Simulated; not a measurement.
**BeBH (triplet): wave-function methods side by side at distance B1–Be2 = 3.362 Å, cc-pVDZ**

Aim: climb from Hartree-Fock through coupled cluster and multireference methods for BeBH (triplet) at one geometry and basis, and see what each rung misses.

Program: an electronic-structure code, Gaussian basis. Level of theory: cc-pVDZ, core rule «outside noble gas», up to 2 orbitals frozen. These are calculated values, not measurements.

The runs, in order: UHF; CCSD(T) on ROHF; CCSD(T) on UHF; BCCD(T) on ROHF; CISD; CCSDT(Q) on ROHF; CCSDT(Q) on UHF; CASSCF and MRCISD+Q, 4 electrons in 4 orbitals; CASSCF and NEVPT2, 4 electrons in 4 orbitals; CASSCF and MRCISD+Q, 6 electrons in 9 orbitals; CASSCF and NEVPT2, 6 electrons in 9 orbitals; Full CI.

23 further runs of the same task are left out: 10 for a known fault of the program, 11 that didn't finish, 2 set aside as unsound or not needed.

### 1 What is computed

The geometry derives from a PBE0/def2-TZVP stationary point (not a proven minimum). One bond is set to the value named and the two fragments are kept rigid.

3 atoms, charge 0, spin multiplicity 3.

Atoms are counted from 1 here; the program's logs count them from 0.

Bond lengths: B1–H3 1.189 Å.

Geometry (Å):

```
B     0.0000    0.0000   -0.7242
Be    0.0000    0.0000    2.6378
H     0.0000    0.0000   -1.9136
```

In the tables R marks a restricted open-shell determinant and U an unrestricted one; 'valence' is the active space of 6 electrons in 9 orbitals; 'pair' is the active space of 4 electrons in 4 orbitals; energies count from the table's Hartree-Fock row.

### 2 UHF

in.yaml reads:

```yaml
crystal:
  periodic: [false, false, false]
  atoms:
    - {symbol: B, position_ang: [0.000000, 0.000000, -0.724202]}
    - {symbol: Be, position_ang: [0.000000, 0.000000, 2.637798]}
    - {symbol: H, position_ang: [0.000000, 0.000000, -1.913597]}
basis:
  gaussian: {orbitals: cc-pVDZ}
magnetization: {spin_polarized: true, initial_magnetization: 2}
hamiltonian: {xc: hf}
output: {orbitals: {seedname: orbitals}}
```

The run is started by

```console
> dft run in.yaml --threads 1 --pin off --events-out ev --progress --plain --max-ram 2393MiB
```

The program printed:

```text
Functional definition: HF
  name "HF"
  cite "Fock, Z. Phys. 61, 126 (1930) doi:10.1007/BF01340294"
  parent pbe
  exchange = exact_x
  correlation = 0
307 factors; integrals over basis functions are off by at most 7.0e-4 eV
mean field evaluation 1: about -1078.5958 eV, gradient 6.8e0 eV
mean field evaluation 2: about -1078.5970 eV, gradient 6.8e0 eV
mean field evaluation 4: about -1079.8112 eV, gradient 1.3e0 eV
mean field evaluation 8: about -1079.8977 eV, gradient 3.4e-1 eV
mean field evaluation 16: about -1079.9287 eV, gradient 3.9e-4 eV
mean field evaluation 32: about -1079.7061 eV, gradient 1.3e0 eV
mean field evaluation 64: about -1079.5589 eV, gradient 2.6e0 eV
mean field evaluation 96: about -1069.9623 eV, gradient 1.1e1 eV
mean field evaluation 128: about -1078.7912 eV, gradient 7.2e-2 eV
mean field evaluation 160: about -1065.6741 eV, gradient 8.9e0 eV
mean field -1079.92865630 eV, -39.6866461172 hartree, gradient 1.8e-5 eV, S^2 2.232336; 1 other end points of the search recorded, 0 dependent functions left out
reference -1079.92865630 eV, -39.6866461172 hartree; 6, 4 occupied and 27, 29 virtual orbitals, 307 factors
Total energy: -1079.92865630 eV, -39.6866461172 hartree
```

Run time: 0.92 s. Hardware: 1 thread of Arm Neoverse V1, shared host.

From the report: ⟨S²⟩ of the determinant 2.232 (pure triplet: 2.00).

### 3 CCSD(T) on ROHF

Changes to in.yaml since step 2:

```diff
@@ -8,4 +8,4 @@
   gaussian: {orbitals: cc-pVDZ}
-magnetization: {spin_polarized: true, initial_magnetization: 2}
-hamiltonian: {xc: hf}
-output: {orbitals: {seedname: orbitals}}
+magnetization: {spin_polarized: false, initial_magnetization: 2}
+correlation: {method: ccsd_t, electrons: outside_noble_gas}
+output: {forces: true}
```

Launched as before.

The program printed, shortened:

```text
Functional definition: HF
  name "HF"
  cite "Fock, Z. Phys. 61, 126 (1930) doi:10.1007/BF01340294"
  parent pbe
[...]
307 factors; integrals over basis functions are off by at most 7.0e-4 eV
[...]
mean field -1079.77633077 eV, -39.6810482570 hartree, gradient 2.3e-6 eV, S^2 2.000000; 7 other end points of the search recorded, 0 dependent functions left out
[...]
determinant -1079.77633077 eV, -39.6810482570 hartree, with singles and doubles -1082.57995876 eV, -39.7840796853 hartree
determinant -1078.78737973 eV, -39.6447049766 hartree, with singles and doubles -1081.31838056 eV, -39.7377175417 hartree
determinant -1078.08270801 eV, -39.6188087685 hartree, with singles and doubles -1080.69917581 eV, -39.7149621869 hartree
determinant -1077.91585193 eV, -39.6126769206 hartree, with singles and doubles -1081.39606622 eV, -39.7405724371 hartree
2 core orbitals not correlated: weight in the atoms' cores, before any rotation towards them, 1.000 or more for the frozen orbitals, at most 0.000 for the correlated occupied ones
reference -1079.77633077 eV, -39.6810482570 hartree; 4, 2 occupied and 27, 29 virtual orbitals, 307 factors
second order -1.85215971 eV of doubles, -0.02949398 eV of singles
cycle   1  -2.80355602 eV  change    7.2e-5 eV  update   2.4e-3
[...]
cycle  13  -2.80539329 eV  change   -5.5e-7 eV  update   1.7e-6
perturbative correction -0.03575557 eV, -0.0013139931 hartree
[...]
Total energy: -1082.61747964 eV, -39.7854585521 hartree
Atom 0 at     0.000000     0.000000    -0.724202 Å, force    -0.000000    -0.000000     0.731488 eV/Å
Atom 1 at     0.000000     0.000000     2.637798 Å, force     0.000000     0.000000    -0.172269 eV/Å
Atom 2 at     0.000000     0.000000    -1.913597 Å, force     0.000000    -0.000000    -0.559219 eV/Å
Dipole moment:    -0.000000    -0.000000    -0.017319 e Å
```

Run time: 1.8 s. Hardware: 1 thread of Arm Neoverse V1, shared host.

From the report: correlation -2.8411 eV; T1 0.034; largest double amplitude 0.14.

### 4 CCSD(T) on UHF

Changes to in.yaml since step 3:

```diff
@@ -8,3 +8,3 @@
   gaussian: {orbitals: cc-pVDZ}
-magnetization: {spin_polarized: false, initial_magnetization: 2}
+magnetization: {spin_polarized: true, initial_magnetization: 2}
 correlation: {method: ccsd_t, electrons: outside_noble_gas}
```

Same command.

The program printed, shortened:

```text
Functional definition: HF
  name "HF"
  cite "Fock, Z. Phys. 61, 126 (1930) doi:10.1007/BF01340294"
  parent pbe
[...]
307 factors; integrals over basis functions are off by at most 7.0e-4 eV
[...]
mean field -1079.92865630 eV, -39.6866461172 hartree, gradient 4.0e-6 eV, S^2 2.232336; 21 other end points of the search recorded, 0 dependent functions left out
determinant -1079.92865630 eV, -39.6866461172 hartree, with singles and doubles -1082.58031816 eV, -39.7840928930 hartree
determinant -1078.90593442 eV, -39.6490617813 hartree, with singles and doubles -1081.29245946 eV, -39.7367649589 hartree
determinant -1078.79142836 eV, -39.6448537610 hartree, with singles and doubles -1081.31877242 eV, -39.7377319423 hartree
determinant -1078.09634820 eV, -39.6193100366 hartree, with singles and doubles -1080.69963304 eV, -39.7149789896 hartree
[...]
determinant -1076.57084606 eV, -39.5632488666 hartree, with singles and doubles -1079.82583114 eV, -39.6828673621 hartree
2 core orbitals not correlated: weight in the atoms' cores, before any rotation towards them, 1.000 or more for the frozen orbitals, at most 0.000 for the correlated occupied ones
reference -1079.92865630 eV, -39.6866461172 hartree; 4, 2 occupied and 27, 29 virtual orbitals, 307 factors
second order -1.66073793 eV of doubles, -0.00000000 eV of singles
cycle   1  -2.65251356 eV  change   -8.5e-4 eV  update   1.8e-3
[...]
cycle  18  -2.65431560 eV  change   -4.6e-8 eV  update   1.3e-7
perturbative correction -0.03484322 eV, -0.0012804648 hartree
[...]
Total energy: -1082.61781512 eV, -39.7854708810 hartree
Atom 0 at     0.000000     0.000000    -0.724202 Å, force    -0.000000    -0.000000     0.732281 eV/Å
Atom 1 at     0.000000     0.000000     2.637798 Å, force     0.000000     0.000000    -0.174137 eV/Å
Atom 2 at     0.000000     0.000000    -1.913597 Å, force    -0.000000    -0.000000    -0.558144 eV/Å
Dipole moment:     0.000000    -0.000000    -0.016770 e Å
```

Wall time 2.6 s (1 thread of Arm Neoverse V1, shared host).

From the report: ⟨S²⟩ of the determinant 2.232 (pure triplet: 2.00); correlation -2.6892 eV; T1 0.069; largest double amplitude 0.15.

### 5 BCCD(T) on ROHF

Changes to in.yaml since step 4:

```diff
@@ -8,4 +8,3 @@
   gaussian: {orbitals: cc-pVDZ}
-magnetization: {spin_polarized: true, initial_magnetization: 2}
-correlation: {method: ccsd_t, electrons: outside_noble_gas}
-output: {forces: true}
+magnetization: {spin_polarized: false, initial_magnetization: 2}
+correlation: {method: bccd_t, electrons: outside_noble_gas}
```

Launched as before.

The program printed, shortened:

```text
Functional definition: HF
  name "HF"
  cite "Fock, Z. Phys. 61, 126 (1930) doi:10.1007/BF01340294"
  parent pbe
[...]
307 factors; integrals over basis functions are off by at most 7.0e-4 eV
[...]
mean field -1079.77633077 eV, -39.6810482570 hartree, gradient 2.3e-6 eV, S^2 2.000000; 7 other end points of the search recorded, 0 dependent functions left out
[...]
determinant -1079.77633077 eV, -39.6810482570 hartree, with singles and doubles -1082.57995876 eV, -39.7840796853 hartree
determinant -1078.78737973 eV, -39.6447049766 hartree, with singles and doubles -1081.31838056 eV, -39.7377175417 hartree
determinant -1078.08270801 eV, -39.6188087685 hartree, with singles and doubles -1080.69917581 eV, -39.7149621869 hartree
determinant -1077.91585193 eV, -39.6126769206 hartree, with singles and doubles -1081.39606622 eV, -39.7405724371 hartree
2 core orbitals not correlated: weight in the atoms' cores, before any rotation towards them, 1.000 or more for the frozen orbitals, at most 0.000 for the correlated occupied ones
reference -1079.77633077 eV, -39.6810482570 hartree; 4, 2 occupied and 27, 29 virtual orbitals, 307 factors
second order -1.85215971 eV of doubles, -0.02949398 eV of singles
cycle   1  -2.80946134 eV  change   -5.8e-3 eV  update   6.9e-3
[...]
cycle  13  -2.80424946 eV  change   -2.8e-6 eV  update   7.2e-6
perturbative correction -0.03696160 eV, -0.0013583138 hartree
Total energy: -1082.61754183 eV, -39.7854608376 hartree
```

Run time: 1.4 s. Hardware: 1 thread of Arm Neoverse V1, shared host.

From the report: correlation -2.8412 eV; largest double amplitude 0.14.

### 6 CISD

Changes to in.yaml since step 5:

```diff
@@ -9,2 +9,2 @@
 magnetization: {spin_polarized: false, initial_magnetization: 2}
-correlation: {method: bccd_t, electrons: outside_noble_gas}
+correlation: {active_space: {ras: {orbitals: [2, 2, 27], electrons: 6, max_holes: 2, max_particles: 2}, fixed_orbitals: true}}
```

The command is unchanged.

The program printed:

```text
Functional definition: HF
  name "HF"
  cite "Fock, Z. Phys. 61, 126 (1930) doi:10.1007/BF01340294"
  parent pbe
  exchange = exact_x
  correlation = 0
307 factors; integrals over basis functions are off by at most 7.0e-4 eV
mean field evaluation 1: about -1078.4538 eV, gradient 7.1e0 eV
mean field evaluation 2: about -1078.4551 eV, gradient 7.1e0 eV
mean field evaluation 4: about -1079.7485 eV, gradient 1.3e0 eV
mean field evaluation 8: about -1079.7758 eV, gradient 1.8e-1 eV
mean field evaluation 16: about -1079.7748 eV, gradient 4.4e-1 eV
mean field evaluation 32: about -1076.6613 eV, gradient 4.5e0 eV
mean field evaluation 64: about -1074.5445 eV, gradient 5.2e0 eV
mean field -1079.77633077 eV, -39.6810482570 hartree, gradient 2.3e-6 eV, S^2 2.000000; 5 other end points of the search recorded, 0 dependent functions left out
reference -1079.77633077 eV, -39.6810482570 hartree; 6, 4 occupied and 27, 29 virtual orbitals, 307 factors
state -1082.41530668 eV, -39.7780288331 hartree
Total energy: -1082.41530668 eV, -39.7780288331 hartree
```

It took 0.81 s on 1 thread of Arm Neoverse V1, shared host.

From the report: 8,248 determinants.

### 7 CCSDT(Q) on ROHF

Changes to in.yaml since step 6:

```diff
@@ -9,2 +9,2 @@
 magnetization: {spin_polarized: false, initial_magnetization: 2}
-correlation: {active_space: {ras: {orbitals: [2, 2, 27], electrons: 6, max_holes: 2, max_particles: 2}, fixed_orbitals: true}}
+correlation: {method: ccsdt_q, electrons: outside_noble_gas}
```

The command is unchanged.

The program printed, shortened:

```text
Functional definition: HF
  name "HF"
  cite "Fock, Z. Phys. 61, 126 (1930) doi:10.1007/BF01340294"
  parent pbe
[...]
571 factors; integrals over basis functions are off by at most 2.1e-7 eV
[...]
mean field -1079.77633452 eV, -39.6810483949 hartree, gradient 2.3e-6 eV, S^2 2.000000; 8 other end points of the search recorded, 0 dependent functions left out
[...]
determinant -1079.77633452 eV, -39.6810483949 hartree, with singles and doubles -1082.58002926 eV, -39.7840822763 hartree
determinant -1078.78746156 eV, -39.6447079840 hartree, with singles and doubles -1081.31844809 eV, -39.7377200232 hartree
determinant -1078.08279590 eV, -39.6188119984 hartree, with singles and doubles -1080.69925030 eV, -39.7149649243 hartree
determinant -1077.91588610 eV, -39.6126781767 hartree, with singles and doubles -1081.39611791 eV, -39.7405743368 hartree
determinant -1077.13669367 eV, -39.5840433829 hartree, with singles and doubles -1080.67250256 eV, -39.7139819629 hartree
2 core orbitals not correlated: weight in the atoms' cores, before any rotation towards them, 1.000 or more for the frozen orbitals, at most 0.000 for the correlated occupied ones
reference -1079.77633452 eV, -39.6810483949 hartree; 4, 2 occupied and 27, 29 virtual orbitals, 571 factors
second order -1.85221621 eV of doubles, -0.02949407 eV of singles
cycle   1  -2.41527190 eV  change   -5.3e-1 eV  update   8.7e-2
[...]
cycle  27  -2.85766480 eV  change   -1.5e-7 eV  update   6.8e-7
perturbative correction -0.00098865 eV, -0.0000363321 hartree
Total energy: -1082.63498797 eV, -39.7861019714 hartree
```

It took 5.5 s on 1 thread of Arm Neoverse V1, shared host.

From the report: correlation -2.8587 eV; T1 0.037; largest double amplitude 0.14.

### 8 CCSDT(Q) on UHF

Changes to in.yaml since step 7:

```diff
@@ -8,3 +8,3 @@
   gaussian: {orbitals: cc-pVDZ}
-magnetization: {spin_polarized: false, initial_magnetization: 2}
+magnetization: {spin_polarized: true, initial_magnetization: 2}
 correlation: {method: ccsdt_q, electrons: outside_noble_gas}
```

The command is unchanged.

The program printed, shortened:

```text
Functional definition: HF
  name "HF"
  cite "Fock, Z. Phys. 61, 126 (1930) doi:10.1007/BF01340294"
  parent pbe
[...]
571 factors; integrals over basis functions are off by at most 2.1e-7 eV
[...]
mean field -1079.92867990 eV, -39.6866469842 hartree, gradient 5.5e-6 eV, S^2 2.232369; 21 other end points of the search recorded, 0 dependent functions left out
determinant -1079.92867990 eV, -39.6866469842 hartree, with singles and doubles -1082.58038798 eV, -39.7840954589 hartree
determinant -1078.90602074 eV, -39.6490649535 hartree, with singles and doubles -1081.29252359 eV, -39.7367673155 hartree
determinant -1078.79151026 eV, -39.6448567708 hartree, with singles and doubles -1081.31883967 eV, -39.7377344135 hartree
determinant -1078.09643612 eV, -39.6193132675 hartree, with singles and doubles -1080.69970802 eV, -39.7149817452 hartree
[...]
determinant -1076.70190165 eV, -39.5680650708 hartree, with singles and doubles -1080.03066322 eV, -39.6903948022 hartree
determinant -1076.67207685 eV, -39.5669690296 hartree, with singles and doubles -1079.47443814 eV, -39.6699539075 hartree
determinant -1076.57527978 eV, -39.5634118031 hartree, with singles and doubles -1078.88404844 eV, -39.6482574861 hartree
determinant -1076.57089307 eV, -39.5632505945 hartree, with singles and doubles -1079.82591428 eV, -39.6828704176 hartree
2 core orbitals not correlated: weight in the atoms' cores, before any rotation towards them, 1.000 or more for the frozen orbitals, at most 0.000 for the correlated occupied ones
reference -1079.92867990 eV, -39.6866469842 hartree; 4, 2 occupied and 27, 29 virtual orbitals, 571 factors
second order -1.66075355 eV of doubles, -0.00000000 eV of singles
cycle   1  -2.13532397 eV  change   -4.7e-1 eV  update   8.5e-2
[...]
cycle  32  -2.70519132 eV  change    1.2e-7 eV  update   6.3e-7
perturbative correction -0.00121790 eV, -0.0000447569 hartree
Total energy: -1082.63508912 eV, -39.7861056886 hartree
```

It took 6.5 s on 1 thread of Arm Neoverse V1, shared host.

From the report: ⟨S²⟩ of the determinant 2.232 (pure triplet: 2.00); correlation -2.7064 eV; T1 0.069; largest double amplitude 0.15.

### 9 CASSCF and MRCISD+Q, 4 electrons in 4 orbitals

Changes to in.yaml since step 8:

```diff
@@ -8,3 +8,3 @@
   gaussian: {orbitals: cc-pVDZ}
-magnetization: {spin_polarized: true, initial_magnetization: 2}
-correlation: {method: ccsdt_q, electrons: outside_noble_gas}
+magnetization: {spin_polarized: false, initial_magnetization: 2}
+correlation: {method: fic_mrcisd_q, electrons: outside_noble_gas, active_space: {window: {electrons: 4, orbitals: 4}}}
```

Launched as before.

The program printed, shortened:

```text
Functional definition: HF
  name "HF"
  cite "Fock, Z. Phys. 61, 126 (1930) doi:10.1007/BF01340294"
  parent pbe
[...]
307 factors; integrals over basis functions are off by at most 7.0e-4 eV
[...]
mean field -1079.77633077 eV, -39.6810482570 hartree, gradient 2.3e-6 eV, S^2 2.000000; 5 other end points of the search recorded, 0 dependent functions left out
reference -1079.77633077 eV, -39.6810482570 hartree; 6, 4 occupied and 27, 29 virtual orbitals, 307 factors
state -1080.28126971 eV, -39.6996044210 hartree
contracted CI cycle   1: correlation 0.00000000 eV, 0.0000000000 hartree, residual 9.56e0 eV
contracted CI cycle   2: correlation -1.98693245 eV, -0.0730184206 hartree, residual 2.03e0 eV
contracted CI cycle   3: correlation -2.13883621 eV, -0.0786007808 hartree, residual 9.53e-1 eV
contracted CI cycle   4: correlation -2.16879455 eV, -0.0797017296 hartree, residual 3.56e-1 eV
[...]
contracted CI cycle   7: correlation -2.27260376 eV, -0.0835166478 hartree, residual 4.06e-2 eV
contracted CI cycle   8: correlation -2.27264341 eV, -0.0835181047 hartree, residual 1.82e-2 eV
contracted CI cycle   9: correlation -2.27265123 eV, -0.0835183921 hartree, residual 7.82e-3 eV
contracted CI cycle  10: correlation -2.27265268 eV, -0.0835184456 hartree, residual 3.59e-3 eV
contracted CI cycle  11: correlation -2.27265297 eV, -0.0835184564 hartree, residual 1.65e-3 eV
contracted CI cycle  12: correlation -2.27265303 eV, -0.0835184584 hartree, residual 5.66e-4 eV
contracted CI cycle  13: correlation -2.27265304 eV, -0.0835184586 hartree, residual 1.98e-4 eV
state -1080.17601376 eV, -39.6957363359 hartree; corrected -1082.71907762 eV, -39.7891922091 hartree
state -1080.17601376 eV, -39.6957363359 hartree; corrected -1082.71907762 eV, -39.7891922091 hartree
WARN: the results are in doubt because another end's mean lies 0.105 eV lower, and its corrected mean 0.077 eV higher
Total energy: -1082.71907762 eV, -39.7891922091 hartree
In doubt: another end's mean lies 0.105 eV lower, and its corrected mean 0.077 eV higher
```

Wall time 1.1 s (1 thread of Arm Neoverse V1, shared host).

From the report: 18 determinants; active occupations 1.98, 1.00, 1.00, 0.02. Mind the lines of doubt at the end of the log.

### 10 CASSCF and NEVPT2, 4 electrons in 4 orbitals

Changes to in.yaml since step 9:

```diff
@@ -9,2 +9,2 @@
 magnetization: {spin_polarized: false, initial_magnetization: 2}
-correlation: {method: fic_mrcisd_q, electrons: outside_noble_gas, active_space: {window: {electrons: 4, orbitals: 4}}}
+correlation: {method: sc_nevpt2, electrons: outside_noble_gas, active_space: {window: {electrons: 4, orbitals: 4}}}
```

The command is unchanged.

The program printed, shortened:

```text
Functional definition: HF
  name "HF"
  cite "Fock, Z. Phys. 61, 126 (1930) doi:10.1007/BF01340294"
  parent pbe
[...]
307 factors; integrals over basis functions are off by at most 7.0e-4 eV
[...]
mean field -1079.77633077 eV, -39.6810482570 hartree, gradient 2.3e-6 eV, S^2 2.000000; 5 other end points of the search recorded, 0 dependent functions left out
reference -1079.77633077 eV, -39.6810482570 hartree; 6, 4 occupied and 27, 29 virtual orbitals, 307 factors
state -1080.28126971 eV, -39.6996044210 hartree
state -1080.28126971 eV, -39.6996044210 hartree; corrected -1081.72664389 eV, -39.7527209423 hartree
state -1080.17601376 eV, -39.6957363359 hartree
state -1080.17601376 eV, -39.6957363359 hartree; corrected -1081.63527332 eV, -39.7493631359 hartree
state -1080.28126971 eV, -39.6996044210 hartree; corrected -1081.72664389 eV, -39.7527209423 hartree
[...]
Total energy: -1081.72664389 eV, -39.7527209423 hartree
```

Run time: 0.76 s. Hardware: 1 thread of Arm Neoverse V1, shared host.

From the report: 18 determinants; active occupations 1.89, 1.00, 1.00, 0.11.

(Continued in part 2 of 2.)
